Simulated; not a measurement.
# InSb: a listed cell, distorted in several ways

Aim: see how energy, forces, stress and gap of InSb answer to moves of single atoms, distortions along a subgroup's directions, distortions that keep the symmetry. Nothing is relaxed unless a step says so.

Program: an electronic-structure code. Level of theory: DFT PBEsol, scalar-relativistic, plane waves, PAW. These are calculated values, not measurements.

## Step 1: The structure to begin with

The structure is orthorhombic, space group Cmcm (No. 63). Conventional cell: a = 6.127 Å, b = 6.163 Å, c = 6.127 Å, α = 90.00°, β = 90.00°, γ = 90.00°. In (site symmetry m2m) has 6 Sb at 3.06 to 3.09 Å as nearest neighbours. Around Sb (site symmetry m2m) lie 6 In at 3.06 to 3.09 Å.

Coordinates:

```cif
data_structure
_symmetry_space_group_name_H-M 'P 1'
_symmetry_Int_Tables_number 1
_cell_length_a 4.3450
_cell_length_b 4.3450
_cell_length_c 6.1269
_cell_angle_alpha 90.000
_cell_angle_beta 90.000
_cell_angle_gamma 90.337
_cell_volume 115.67
loop_
_atom_site_label
_atom_site_type_symbol
_atom_site_fract_x
_atom_site_fract_y
_atom_site_fract_z
_atom_site_occupancy
In1 In 0.27941 0.72059 0.25000 1
In2 In 0.72059 0.27941 0.75000 1
Sb1 Sb 0.77720 0.22280 0.25000 1
Sb2 Sb 0.22280 0.77720 0.75000 1
```

The structure comes from the Materials Project (structure only).

## Step 2: A distortion of lower symmetry

The change: strain xx, yy, zz, yz, xz, xy = -6.4, -1.6, +0.9, +0.0, +0.0, +3.9 %; atoms moved by 0.10 Å root mean square, at most 0.10 Å.

File input.yaml:

```yaml
crystal:
  lattice:
    - [2.7484983844, -2.9128473929, 0.0]
    - [2.9885373411, 3.1514795535, 0.0]
    - [0.0, 0.0, 6.1807493983]
  atoms:
    - { symbol: In, position: [0.2978755664, 0.7239650729, 0.260673674] }
    - { symbol: In, position: [0.7021244336, 0.2760349271, 0.760673674] }
    - { symbol: Sb, position: [0.7916542263, 0.2161017403, 0.239326326] }
    - { symbol: Sb, position: [0.2083457737, 0.7838982597, 0.739326326] }
basis:
  ecutwfc: 420
kpoints:
  mp_grid: { grid: [10, 8, 6] }
hamiltonian:
  xc: pbesol
scf:
  occupations: { method: gaussian, width: 0.1 }
output:
  forces: true
  stress: true
  eigenvalues: true
```

On the command line:

```
$ dft run input.yaml --threads 1 --pin off --max-ram 1331MiB --backend cpu --events-out ev --progress --plain --runs-dir out
```

## Step 3: A single atom displaced

File input.yaml:

```yaml
crystal:
  lattice:
    - [3.063314, -3.081373, 0.0]
    - [3.063314, 3.081373, 0.0]
    - [0.0, 0.0, 6.126894]
  atoms:
    - { symbol: In, position: [0.2728442983, 0.675717945, 0.3020932792] }
    - { symbol: In, position: [0.720589, 0.279411, 0.75] }
    - { symbol: Sb, position: [0.777205, 0.222795, 0.25] }
    - { symbol: Sb, position: [0.222795, 0.777205, 0.75] }
basis:
  ecutwfc: 420
kpoints:
  mp_grid: { grid: [8, 8, 6] }
hamiltonian:
  xc: pbesol
scf:
  occupations: { method: gaussian, width: 0.1 }
output:
  forces: true
  stress: true
  eigenvalues: true
```

## Step 4: Strain and moves within the space group

File input.yaml:

```yaml
crystal:
  lattice:
    - [3.0801009607, -3.0379872682, 0.0]
    - [3.0801009607, 3.0379872682, 0.0]
    - [0.0, 0.0, 6.1045921058]
  atoms:
    - { symbol: In, position: [0.2890701763, 0.7109298237, 0.25] }
    - { symbol: In, position: [0.7109298237, 0.2890701763, 0.75] }
    - { symbol: Sb, position: [0.7870170628, 0.2129829372, 0.25] }
    - { symbol: Sb, position: [0.2129829372, 0.7870170628, 0.75] }
basis:
  ecutwfc: 420
kpoints:
  mp_grid: { grid: [10, 10, 8] }
hamiltonian:
  xc: pbesol
scf:
  occupations: { method: gaussian, width: 0.1 }
output:
  forces: true
  stress: true
  eigenvalues: true
```

Before running it: what results should come out? Wanted: for each run, case; energy; pressure; largest force.

The runs gave:

| step | case | energy (meV/atom) | pressure (GPa) | largest force (eV/Å) | gap on the mesh (eV) |
| --- | --- | --- | --- | --- | --- |
| 2 | a distortion of lower symmetry | +0.0 | 2.0 | 0.31 | 0.00 |
| 3 | a single atom displaced | -1.2* | -1.6 | 0.85 | 0.00 |
| 4 | strain and moves within the space group | -36.3* | -2.2 | 0.05 | 0.00 |

Energies are counted from step 2, with the smearing taken to zero; a star marks another k mesh, which blurs the difference by a few meV. A gap of 0.00 means a metal on the mesh.

In words: Among the distorted cells of the listed formula and level the largest force, 0.85 eV/Å, acts on In1 in step 3. The distorted cells of the listed formula and level are metallic on the mesh. Spin-orbit coupling is left out, which matters for the bands of Sb.

Run times: 3 timed runs behind this (PBEsol single point; inputs of 4 atoms) took 38 to 77 s of wall time each, on one thread (processor not recorded). The program was a development build.
